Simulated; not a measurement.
# Ti3Si: a test of stability by relaxation

The task, for Ti3Si: break the symmetry and see whether a relaxation comes back and disturb the structure and relax it again.

Method: DFT r2SCAN, scalar-relativistic, plane waves, PAW.

1 further run of the same task is left out (set aside as unsound or not needed).

### 1 The system as given

The structure is hexagonal, space group P6_3/mmc (No. 194). The conventional cell has a = 5.629 Å, b = 5.629 Å, c = 4.504 Å, α = 90.00°, β = 90.00°, γ = 120.00°. Ti (site symmetry mm2) has 8 Ti at 2.73 to 2.90 Å and 4 Si at 2.75 to 2.81 Å in its first shell of neighbours. Around Si (site symmetry -6m2) lie 12 Ti at 2.75 to 2.81 Å.

Coordinates:

```xyz
8
Lattice="5.6286 0.0000 0.0000 -2.8143 4.8745 0.0000 0.0000 0.0000 4.5039" Properties=species:S:1:pos:R:3 pbc="T T T"
Ti    1.4509    0.8377    3.3780
Ti    4.1777    0.8377    3.3780
Ti    2.8143    3.1991    3.3780
Ti    1.3634    4.0368    1.1260
Ti   -1.3634    4.0368    1.1260
Ti    0.0000    1.6753    1.1260
Si    0.0000    3.2497    3.3780
Si    2.8143    1.6248    1.1260
```

It goes back to an entry of the Materials Project, which need not be the stable form.

It is the result of an earlier relaxation at this level (volume 15.45 Å³/atom; gap on the mesh: none (metal)).

### 2 Zero of the scan

File input.yaml:

```yaml
crystal:
  lattice:
    - [5.6285599832, 0.0, 0.0]
    - [-2.8142799916, 4.8744759322, 0.0]
    - [0.0, 0.0, 4.5039465943]
  atoms:
    - { symbol: Ti, position: [0.3436961571, 0.1718480786, 0.75] }
    - { symbol: Ti, position: [0.8281519214, 0.1718480786, 0.75] }
    - { symbol: Ti, position: [0.8281519214, 0.6563038429, 0.75] }
    - { symbol: Ti, position: [0.6563038429, 0.8281519214, 0.25] }
    - { symbol: Ti, position: [0.1718480786, 0.8281519214, 0.25] }
    - { symbol: Ti, position: [0.1718480786, 0.3436961571, 0.25] }
    - { symbol: Si, position: [0.3333333333, 0.6666666667, 0.75] }
    - { symbol: Si, position: [0.6666666667, 0.3333333333, 0.25] }
basis:
  ecutwfc: 500
kpoints:
  mp_grid: { grid: [6, 6, 8] }
hamiltonian:
  xc: r2scan
scf:
  occupations: { method: gaussian, width: 0.15 }
output:
  forces: true
  stress: true
  eigenvalues: true
```

Started as:

```
> dft run input.yaml --threads 2 --pin off --max-ram 5120MiB --backend cpu --events-out ev --progress --plain --runs-dir out
```

The log of the run, cut to the lines that bear on the results:

```text
Warning: RAYON_NUM_THREADS=2 ignored (pool sized by the plan → 2); use --threads N
[...]
Pseudopotentials: kind: paw
Pseudopotential: Ti, paw, valence charge 12, recommended cutoff 500 eV (meta_gga), Ti.paw
Pseudopotential: Si, paw, valence charge 4, recommended cutoff 500 eV (meta_gga), Si.paw
Functional definition: r2SCAN
[...]
Crystal: 8 atoms, lattice volume = 123.572 Å³
Basis set: ecut = 500 eV, 3143 PW (Γ), exchange–correlation on 180×180×144 points (64 copies of the dense FFT grid, shifted against one another)
Bands: 48, of which v1, the nominal top of the filled ones, is band 40 counted from 1 (39 counted from 0)
Symmetry: 24 space group operations
Space group: P63/mmc (ITA 194), of the structure as read, at distance tolerance 5.0e-5 Å
k-points: 35 of 288
[...]
SCF iter   1: F=—  HF=-16308.088725 eV  |F-HF|=—  |Δ(HF+E_count)|=         —  Δρ=1.49e-2  dr2=2.55e-1  dr2_τ=8.28e-2  ethr=1.77e-3  ⟨swp⟩=6.5  Hψ=6761  notcnv=0
[...]
SCF iter   7: F=-16308.299287 eV  HF=-16308.299287 eV  |F-HF|=1.80e-8  |Δ(HF+E_count)|=   5.66e-8  Δρ=5.16e-6  dr2=3.99e-8  dr2_τ=7.52e-10  ethr=1.25e-10  ⟨swp⟩=8.2  Hψ=6490  notcnv=0
[...]
SCF converged after 7 iterations
Free energy (F): -16308.299287 eV
[...]
E sigma→0 (E₀):  -16308.264514 eV
Entropy (-TS):   -0.069546 eV (-8.693 meV/atom)
Fermi energy:    13.935804 eV
[...]
--- Forces (eV/Å), atoms counted from 1 ---
  atom   1  Ti     0.00273135     0.00157694     0.00000000
  atom   2  Ti    -0.00273135     0.00157694     0.00000000
  atom   3  Ti     0.00000000    -0.00315389     0.00000000
  atom   4  Ti    -0.00273135    -0.00157694     0.00000000
  atom   5  Ti     0.00273135    -0.00157694     0.00000000
  atom   6  Ti    -0.00000000     0.00315389     0.00000000
  atom   7  Si     0.00000000     0.00000000     0.00000000
  atom   8  Si    -0.00000000    -0.00000000     0.00000000
[...]
--- Stress (GPa, compression-positive) ---
        0.039564       0.000000       0.000000
        0.000000       0.039564       0.000000
        0.000000       0.000000      -0.020315
  P = ⅓ Tr σ = 0.0196 GPa (0.196 kbar)
--- Band table (eV; the first three rows and the last of 35) ---
[...]
```

It took 6.4 s on 2 threads of Intel Xeon 6975P-C (Granite Rapids), shared host; peak memory 0.88 GiB.

Reference values: F = -16308.2993 eV; pressure 0.02 GPa; largest force 0.003 eV/Å; gap on the mesh none (metal).

### 3 Breaking the symmetry

All atoms moved at random, sigma 0.4 Å a component. Displacements in the unstrained cell, with the mean shift removed:

| atom | ux (Å) | uy (Å) | uz (Å) |
| --- | --- | --- | --- |
| Ti1 | -0.097 | -0.430 | 0.188 |
| Ti2 | 0.529 | -0.001 | 0.062 |
| Ti3 | -0.295 | 0.896 | -0.495 |
| Ti4 | -0.612 | 0.046 | 0.097 |
| Ti5 | -0.356 | 0.329 | 0.097 |
| Ti6 | 0.304 | -0.303 | 0.292 |
| Si7 | 0.092 | -0.107 | -0.351 |
| Si8 | 0.434 | -0.429 | 0.111 |

### 4 The disturbed cell, one point

File input.yaml:

```yaml
crystal:
  lattice:
    - [5.6285599832, 0.0, 0.0]
    - [-2.8142799916, 4.8744759322, 0.0]
    - [0.0, 0.0, 4.5039465943]
  atoms:
    - { symbol: Ti, position: [0.2823866721, 0.0836129042, 0.7917464399] }
    - { symbol: Ti, position: [0.9220714294, 0.1716804879, 0.7637118724] }
    - { symbol: Ti, position: [0.8676404272, 0.8401173629, 0.6400387299] }
    - { symbol: Ti, position: [0.5523257083, 0.8375084209, 0.2714548685] }
    - { symbol: Ti, position: [0.1423416406, 0.8955521479, 0.2715138328] }
    - { symbol: Ti, position: [0.1947535605, 0.281526441, 0.3149057787] }
    - { symbol: Si, position: [0.3386665408, 0.6447411501, 0.6720930044] }
    - { symbol: Si, position: [0.6998140211, 0.2452610852, 0.2745354735] }
basis:
  ecutwfc: 500
kpoints:
  mp_grid: { grid: [6, 6, 8] }
hamiltonian:
  xc: r2scan
scf:
  occupations: { method: gaussian, width: 0.15 }
output:
  forces: true
  stress: true
  eigenvalues: true
```

Started as:

```
> dft run input.yaml --threads 2 --pin off --max-ram 5120MiB --backend cpu --events-out ev --progress --plain --runs-dir out
```

The log of the run, cut to the lines that bear on the results:

```text
Warning: RAYON_NUM_THREADS=2 ignored (pool sized by the plan → 2); use --threads N
[...]
[... 4 set-up lines as earlier in the session ...]
[...]
Crystal: 8 atoms, lattice volume = 123.572 Å³
Basis set: ecut = 500 eV, 3143 PW (Γ), exchange–correlation on 180×180×144 points (64 copies of the dense FFT grid, shifted against one another)
Bands: 48, of which v1, the nominal top of the filled ones, is band 40 counted from 1 (39 counted from 0)
Symmetry: 1 space group operations
Space group: P1 (ITA 1), of the structure as read, at distance tolerance 5.0e-5 Å
k-points: 148 of 288 (time reversal used)
[...]
SCF converged after 14 iterations
Free energy (F): -16295.260885 eV
[...]
E sigma→0 (E₀):  -16295.220881 eV
Entropy (-TS):   -0.080006 eV (-10.001 meV/atom)
Fermi energy:    13.465613 eV
[...]
--- Forces (eV/Å), atoms counted from 1 ---
  atom   1  Ti     7.20772289     3.00584489     0.36375750
  atom   2  Ti    -6.54561092     3.57844271     3.27855921
  atom   3  Ti    -1.34567381    -8.13505317     1.32820058
  atom   4  Ti     4.16240903    -4.63000842    -5.57127938
  atom   5  Ti     1.82293875    -4.28433663    -2.07843078
  atom   6  Ti    -0.57626973     3.24872905    -2.59740320
  atom   7  Si    -1.76430819    -0.80494430     5.38192465
  atom   8  Si    -2.96148282     8.02145278    -0.10530415
[...]
--- Stress (GPa, compression-positive) ---
       27.762288      -3.085088      -9.013737
       -3.085086      38.574295      -1.811128
       -9.013737      -1.811125      34.487229
  P = ⅓ Tr σ = 33.6079 GPa (336.079 kbar)
--- Band table (eV; the first three rows and the last of 148) ---
[...]
```

Run time: 49 s. Hardware: 2 threads of Intel Xeon 6975P-C (Granite Rapids), shared host; peak memory 1.2 GiB.

### 5 Relaxing from there

input.yaml: that of step 4 with these lines changed.

```diff
@@ -26 +26,6 @@
   eigenvalues: true
+relax:
+  adjacent_minimum: "off"
+  f_tol: 0.01
+  max_steps: 80
+  cell: { stress_tol: 0.1 }
```

Started as:

```
> dft run input.yaml --threads 2 --pin off --max-ram 5120MiB --backend cpu --events-out ev --progress --plain --runs-dir out
```

The log of the run:

```text
Warning: RAYON_NUM_THREADS=2 ignored (pool sized by the plan → 2); use --threads N
Engine: dft, x86_64-unknown-linux-gnu
[... 4 set-up lines as earlier in the session ...]
  parameter k0 = 0.174
  parameter k1 = 0.065
  parameter a1 = 4.9479
  exchange = r2scan_x(k0 = k0, k1 = k1, a1 = a1)
  correlation = r2scan_c
Crystal: 8 atoms, lattice volume = 123.572 Å³
Basis set: ecut = 500 eV, 3143 PW (Γ), exchange–correlation on 180×180×144 points (64 copies of the dense FFT grid, shifted against one another)
Bands: 48, of which v1, the nominal top of the filled ones, is band 40 counted from 1 (39 counted from 0)
[... 2 set-up lines as earlier in the session ...]
k-points: 148 of 288 (time reversal used)
Non-local potential: Ti, projectors of the file, l = 0: 3, l = 1: 2, l = 2: 3, l = 3: 1
Non-local potential: Si, projectors of the file, l = 0: 2, l = 1: 2, l = 2: 2
PAW form: soft (Blöchl's): semilocal exchange-correlation on the pseudo side does not see the compensation charge
PAW frozen core: Ti, regenerated for the run's functional (the file was generated under x = pbe(κ = 0.804, μ = 0.2195149727645171), c = pbe(β = 0.06672455060314922))
PAW frozen core: Si, regenerated for the run's functional (the file was generated under x = pbe(κ = 0.804, μ = 0.2195149727645171), c = pbe(β = 0.06672455060314922))
PAW one-centre angular grid: Ti, 590 points (default); XC on 160 Gauss nodes
PAW one-centre angular grid: Si, 302 points (default); XC on 160 Gauss nodes
Initial density: superposition of atomic densities (neutral atoms: chi_scale 0, normalization atom), corrected by the library's trained network
Initial wavefunctions: pseudopotential atomic-orbital guess
Functional: x = r2scan, c = r2scan; τ floored in thin density (d = 2e-4 eV/Å³)
SCF iter   1: F=—  HF=-16294.822791 eV  |F-HF|=—  |Δ(HF+E_count)|=         —  Δρ=2.31e-2  dr2=8.05e-1  dr2_τ=3.51e-1  ethr=1.77e-3  ⟨swp⟩=7.5  Hψ=28441  notcnv=0
preconditioner: auto → Kerker (q_TF=auto, 2.538 Å⁻¹)  [metal: Δε(μ)=0.001 eV  Ē_g=4.184 eV  σ=0.150 eV  W_gap=0.01  n_scr=26 (ndim 8)  ℏωp=18.9 eV  f_vac=0.000  D(μ)=7.09/eV (n_scr^D=70)]
SCF iter   2: F=—  HF=-16295.250020 eV  |F-HF|=—  |Δ(HF+E_count)|=   4.27e-1  Δρ=1.30e-2  dr2=2.52e-1  dr2_τ=2.27e-2  ethr=1.01e-3  ⟨swp⟩=2.0  Hψ=14320  notcnv=0  defer=189
SCF iter   3: F=—  HF=-16295.251055 eV  |F-HF|=—  |Δ(HF+E_count)|=   1.04e-3  Δρ=7.54e-3  dr2=8.70e-2  dr2_τ=4.82e-3  ethr=3.15e-4  ⟨swp⟩=2.0  Hψ=9779  notcnv=0  defer=189
SCF iter   4: F=—  HF=-16295.256045 eV  |F-HF|=—  |Δ(HF+E_count)|=   4.99e-3  Δρ=3.68e-3  dr2=1.50e-2  dr2_τ=6.67e-4  ethr=1.09e-4  ⟨swp⟩=2.0  Hψ=8079  notcnv=0  defer=189
SCF iter   5: F=—  HF=-16295.260713 eV  |F-HF|=—  |Δ(HF+E_count)|=   4.67e-3  Δρ=2.46e-3  dr2=1.20e-2  dr2_τ=5.61e-4  ethr=1.88e-5  ⟨swp⟩=2.0  Hψ=9063  notcnv=0  defer=189
SCF iter   6: F=—  HF=-16295.260458 eV  |F-HF|=—  |Δ(HF+E_count)|=   2.56e-4  Δρ=6.15e-4  dr2=4.26e-4  dr2_τ=2.20e-5  ethr=1.51e-5  ⟨swp⟩=2.0  Hψ=8557  notcnv=0  defer=189
SCF iter   7: F=—  HF=-16295.260798 eV  |F-HF|=—  |Δ(HF+E_count)|=   3.40e-4  Δρ=4.88e-4  dr2=5.03e-4  dr2_τ=2.23e-5  ethr=5.33e-7  ⟨swp⟩=2.2  Hψ=10206  notcnv=0  defer=189
SCF iter   8: F=—  HF=-16295.260794 eV  |F-HF|=—  |Δ(HF+E_count)|=   4.01e-6  Δρ=1.48e-4  dr2=3.99e-5  dr2_τ=1.60e-6  ethr=5.33e-7  ⟨swp⟩=2.0  Hψ=8748  notcnv=0  defer=189
SCF iter   9: F=—  HF=-16295.260884 eV  |F-HF|=—  |Δ(HF+E_count)|=   9.00e-5  Δρ=1.59e-4  dr2=5.59e-5  dr2_τ=2.28e-6  ethr=4.98e-8  ⟨swp⟩=2.0  Hψ=9580  notcnv=0  defer=189
SCF iter  10: F=—  HF=-16295.260883 eV  |F-HF|=—  |Δ(HF+E_count)|=   1.22e-6  Δρ=7.97e-5  dr2=1.38e-5  dr2_τ=7.06e-7  ethr=4.98e-8  ⟨swp⟩=2.0  Hψ=9005  notcnv=0  defer=189
SCF iter  11: F=—  HF=-16295.260884 eV  |F-HF|=—  |Δ(HF+E_count)|=   1.14e-6  Δρ=3.15e-5  dr2=2.19e-6  dr2_τ=3.41e-8  ethr=1.72e-8  ⟨swp⟩=2.0  Hψ=8681  notcnv=0  defer=189
SCF iter  12: F=—  HF=-16295.260885 eV  |F-HF|=—  |Δ(HF+E_count)|=   9.99e-7  Δρ=3.08e-5  dr2=2.53e-6  dr2_τ=8.25e-8  ethr=2.74e-9  ⟨swp⟩=2.0  Hψ=9369  notcnv=0  defer=189
SCF iter  13: F=—  HF=-16295.260885 eV  |F-HF|=—  |Δ(HF+E_count)|=   4.28e-8  Δρ=9.67e-6  dr2=2.11e-7  dr2_τ=9.17e-9  ethr=2.74e-9  ⟨swp⟩=2.0  Hψ=8854  notcnv=0  defer=189
SCF iter  14: F=-16295.260885 eV  HF=-16295.260885 eV  |F-HF|=5.43e-8  |Δ(HF+E_count)|=   3.87e-8  Δρ=6.38e-6  dr2=8.92e-8  dr2_τ=3.72e-9  ethr=1.25e-10  ⟨swp⟩=11.8  Hψ=25643  notcnv=0
SCF 1 converged in 14 iterations: F = -16295.260885 eV  dr2 = 8.92e-8
relax step   1: F+E_penalty+E_count = -16295.26088465 eV  Δ(F+E_penalty+E_count) = +0.000e0 eV  max|allowed force component| = 8.135e0 eV/Å  Δτ_max = 0.0000 Å  P = +33.608 GPa  Ω = 123.572 Å³  (14 SCF iters, dr2 threshold 1.00e-7 eV, accepted)
[... from here on, the SCF cycles and remarks between the steps are left out ...]
relax step   2: F+E_penalty+E_count = -16300.93605549 eV  Δ(F+E_penalty+E_count) = -5.675e0 eV  max|allowed force component| = 5.804e0 eV/Å  Δτ_max = 0.1947 Å  P = +14.642 GPa  Ω = 127.363 Å³  energy of the carried Pulay correction = -2.156e-3 eV  (15 SCF iters, dr2 threshold 8.00e-7 eV, accepted)
relax step   3: F+E_penalty+E_count = -16304.44395563 eV  Δ(F+E_penalty+E_count) = -3.508e0 eV  max|allowed force component| = 4.252e0 eV/Å  Δτ_max = 0.1946 Å  P = +4.920 GPa  Ω = 128.078 Å³  energy of the carried Pulay correction = -2.556e-3 eV  (13 SCF iters, dr2 threshold 8.00e-7 eV, accepted)
relax step   4: F+E_penalty+E_count = -16306.41039072 eV  Δ(F+E_penalty+E_count) = -1.966e0 eV  max|allowed force component| = 2.740e0 eV/Å  Δτ_max = 0.1947 Å  P = +0.770 GPa  Ω = 127.077 Å³  energy of the carried Pulay correction = -1.996e-3 eV  (13 SCF iters, dr2 threshold 8.00e-7 eV, accepted)
relax step   5: F+E_penalty+E_count = -16307.61105620 eV  Δ(F+E_penalty+E_count) = -1.201e0 eV  max|allowed force component| = 1.718e0 eV/Å  Δτ_max = 0.2000 Å  P = +0.266 GPa  Ω = 125.003 Å³  energy of the carried Pulay correction = -8.218e-4 eV  (12 SCF iters, dr2 threshold 8.00e-7 eV, accepted)
relax step   6: F+E_penalty+E_count = -16308.28819121 eV  Δ(F+E_penalty+E_count) = -6.771e-1 eV  max|allowed force component| = 6.231e-1 eV/Å  Δτ_max = 0.2000 Å  P = +1.235 GPa  Ω = 123.306 Å³  energy of the carried Pulay correction = +1.537e-4 eV  (11 SCF iters, dr2 threshold 8.00e-7 eV, accepted)
relax step   7: F+E_penalty+E_count = -16308.36501746 eV  Δ(F+E_penalty+E_count) = -7.683e-2 eV  max|allowed force component| = 9.453e-2 eV/Å  Δτ_max = 0.0863 Å  P = +0.098 GPa  Ω = 124.008 Å³  energy of the carried Pulay correction = -2.515e-4 eV  (10 SCF iters, dr2 threshold 8.00e-7 eV, accepted)
relax step   8: F+E_penalty+E_count = -16308.36750474 eV  Δ(F+E_penalty+E_count) = -2.487e-3 eV  max|allowed force component| = 2.612e-2 eV/Å  Δτ_max = 0.0183 Å  P = +0.122 GPa  Ω = 124.037 Å³  energy of the carried Pulay correction = -2.685e-4 eV  (9 SCF iters, dr2 threshold 7.20e-7 eV, accepted)
relax step   9: F+E_penalty+E_count = -16308.36795667 eV  Δ(F+E_penalty+E_count) = -4.519e-4 eV  max|allowed force component| = 2.902e-3 eV/Å  Δτ_max = 0.0039 Å  P = -0.002 GPa  Ω = 124.146 Å³  energy of the carried Pulay correction = -3.310e-4 eV  (7 SCF iters, dr2 threshold 2.35e-7 eV, accepted)
relax step  10: F+E_penalty+E_count = -16308.36871534 eV  Δ(F+E_penalty+E_count) = -7.587e-4 eV  max|allowed force component| = 3.266e-3 eV/Å  Δτ_max = 0.0000 Å  P = -0.025 GPa  Ω = 124.146 Å³  stress off target by 6.03e-2 GPa  SCF on the basis re-selected at this cell (its energy is not comparable with the rows above)  (8 SCF iters)
basis re-selected at this cell: Δ(F+E_penalty+E_count) = -7.587e-4 eV, ΔP = -0.023 GPa vs the last step (what re-selecting the basis moved, of the pressure what is left beyond the Pulay correction that the steps carried, after the strain that the cell walked since its last selection, with what the two solves' SCF thresholds leave and, on support functions, any second-order correction that the steps lacked; it is no measure of the basis error at this ecutwfc). The dense FFT grid was sized anew with the basis: this SCF ran on 45×40×36 points, the steps before it on 45×45×36, so part of this shift can come from that change (see relax.cell in the input reference). This SCF's stress stands 6.03e-2 GPa from its target on what of the cell is left free (relax.cell.stress_tol is 1.00e-1 GPa) and its largest allowed force component is 3.27e-3 eV/Å (relax.f_tol is 1.00e-2 eV/Å): within both
SCF converged after 8 iterations
Free energy (F): -16308.368715 eV
Harris-Foulkes:  -16308.368715 eV  (|F-HF|=5.09e-11)
Internal energy: -16308.303708 eV  (E = F + TS)
E sigma→0 (E₀):  -16308.336211 eV
Entropy (-TS):   -0.065008 eV (-8.126 meV/atom)
Fermi energy:    13.573978 eV
--- Per-component energies (eV) ---
  E_band       = -931.660201
  E_kinetic    = 1728.324001
  E_local      = -5208.951946  (includes V_loc(G=0)·N_el)
  E_nonlocal   = 94.101970
  E_hartree    = 2194.859653
  E_xc         = -665.886425
  E_vxc        = -904.332336  (∫ρ·V_xc dr)
  E_paw        = -7381.728913  (= ΣΔE_a)
  E_vpaw       = -1089.478526  (= ΣTr[D̂ρ^β])
  E_aug_tail   = 0.000556  (compensation charges beyond the density's cutoff)
  E_vtau       = 58.956980  (kinetic-family band-sum trace: ∫τ·v_τ [+ j·A + Jᵃ·Aᵃ] dr)
  E_ewald      = -7067.348994
  E_core_change = -1.673609  (= ΣΔE_core)
  E_smearing   = -0.065008  (= −TS)
  E_closure    = 0.000000  (closes the sum)
  Σ components = -16308.368715   (vs F -16308.368715, Δ=0.00e0)
--- Forces (eV/Å), atoms counted from 1 ---
  atom   1  Ti    -0.00017948    -0.00326587    -0.00037683
  atom   2  Ti     0.00026389    -0.00267418    -0.00017096
  atom   3  Ti    -0.00074155    -0.00125108    -0.00030967
  atom   4  Ti     0.00037859     0.00288454     0.00025414
  atom   5  Ti    -0.00006891     0.00287761     0.00016654
  atom   6  Ti     0.00051085     0.00137571     0.00039032
  atom   7  Si    -0.00009341     0.00183338     0.00009687
  atom   8  Si    -0.00007013    -0.00177970    -0.00005036
  max |Σ_I F_I| component: 3.94e-7 eV/Å
--- Stress (GPa, compression-positive) ---
        0.010324      -0.008795       0.000488
       -0.008795      -0.059194      -0.000938
        0.000488      -0.000938      -0.025202
  P = ⅓ Tr σ = -0.0247 GPa (-0.247 kbar)
--- Band table (eV; the first three rows and the last of 148) ---
  k-point 0: bands = ["-45.3027", "-45.1909", "-45.1766", "-45.1359", "-45.1307", "-45.0862", "-20.8465", "-20.7487", "-20.7163", "-20.7132", "-20.6465", "-20.6417", "-20.5737", "-20.4947", "-20.4781", "-20.4297", "-20.2794", "-20.2334", "-20.2202", "-20.1859", "-20.0756", "-20.0433", "-20.0423", "-20.0215", "3.5406", "5.7062", "9.9752", "10.0486", "10.1450", "10.5161", "10.7818", "11.3992", "11.6338", "11.6408", "12.0919", "12.1270", "12.6408", "12.8285", "13.1195", "13.1536", "13.4459", "13.5113", "14.7952", "14.9193", "15.2971", "15.6589", "15.8010", "15.9192"]
[... 3 lines left out ...]
--- Relaxed structure (9 steps of the walk, 9 accepted, 1 SCFs on fresh bases) ---
  F+E_penalty+E_count = -16308.36871534 eV   max|allowed force component| = 3.266e-3 eV/Å   (the final SCF, on the basis selected at the relaxed cell)
  cell:  # Å, volume = 124.1461 Å³
    - [6.026738909217813, 0.0006079674077228178, -1.114594332106605e-5]
    - [-3.012842939389143, 4.577075091387017, 3.866733464905679e-5]
    - [-8.918930172373448e-6, 3.057872180433895e-5, 4.5002222136352525]
  atoms:
    - { symbol: Ti, position: [0.3760380801356764, 0.19540640880818588, 0.7500087597856535] }
    - { symbol: Ti, position: [0.8193808941793101, 0.1953523989382415, 0.7500039231563403] }
    - { symbol: Ti, position: [0.8662789448965899, 0.7324399493601917, 0.7500094436446698] }
    - { symbol: Ti, position: [0.6239625394551466, 0.8045995206025116, 0.24999363692614784] }
    - { symbol: Ti, position: [0.1806158129411425, 0.8046449427442387, 0.24999618729694909] }
    - { symbol: Ti, position: [0.1337234200711977, 0.2675573024749095, 0.24998847356031012] }
    - { symbol: Si, position: [0.3283420642393732, 0.6567381453154671, 0.7499959740665593] }
    - { symbol: Si, position: [0.6716582440815635, 0.3432613318562542, 0.2500036016633707] }
```

It took 8.7 min on 2 threads of Intel Xeon 6975P-C (Granite Rapids), shared host; peak memory 1.3 GiB.

The steps of the relaxation:

```csv
step,E - E(step 1) (eV/cell),largest force component (eV/Å),pressure (GPa),volume (Å³)
1,0.0000,8.1351,33.61,123.57
2,-5.6752,5.8039,14.64,127.36
3,-9.1831,4.2516,4.92,128.08
4,-11.1495,2.7403,0.77,127.08
5,-12.3502,1.7178,0.27,125.00
6,-13.0273,0.6231,1.24,123.31
7,-13.1041,0.0945,0.10,124.01
8,-13.1066,0.0261,0.12,124.04
9,-13.1071,0.0029,0.00,124.15
10,-13.1078,0.0033,-0.02,124.15
```

Step 1 is the start. Step 10 repeats the geometry before it on a plane-wave basis chosen anew for that cell, so its energy need not be comparable with the rows above.

|  | before | after | change |
| --- | --- | --- | --- |
| a (Å) | 5.629 | 6.027 | +7.1 % |
| b (Å) | 5.629 | 5.480 | -2.6 % |
| c (Å) | 4.504 | 4.500 | -0.1 % |
| γ (°) | 120.00 | 123.35 | +2.8 % |
| volume (Å³/atom) | 15.45 | 15.52 | +0.5 % |
| shortest distance (Å) | 1.821 | 2.672 | +46.8 % |
| space group (0.01 Å) | P1 | Cmcm | changed |

### 6 The disturbance

All atoms moved at random, sigma 0.05 Å a component, cell strained at random, sigma 0.06. Displacements in the unstrained cell, with the mean shift removed:

| atom | ux (Å) | uy (Å) | uz (Å) |
| --- | --- | --- | --- |
| Ti1 | -0.049 | -0.019 | 0.005 |
| Ti2 | -0.074 | -0.010 | -0.020 |
| Ti3 | -0.037 | -0.029 | 0.036 |
| Ti4 | 0.045 | 0.079 | -0.015 |
| Ti5 | -0.041 | -0.083 | 0.024 |
| Ti6 | 0.042 | 0.018 | -0.026 |
| Si7 | 0.018 | 0.037 | 0.045 |
| Si8 | 0.097 | 0.008 | -0.050 |

Strain (xx, yy, zz, yz, xz, xy; engineering shear): (0.0133, 0.0633, 0.0309, -0.2089, -0.2037, 0.0298).

(Continued in part 2 of 2.)
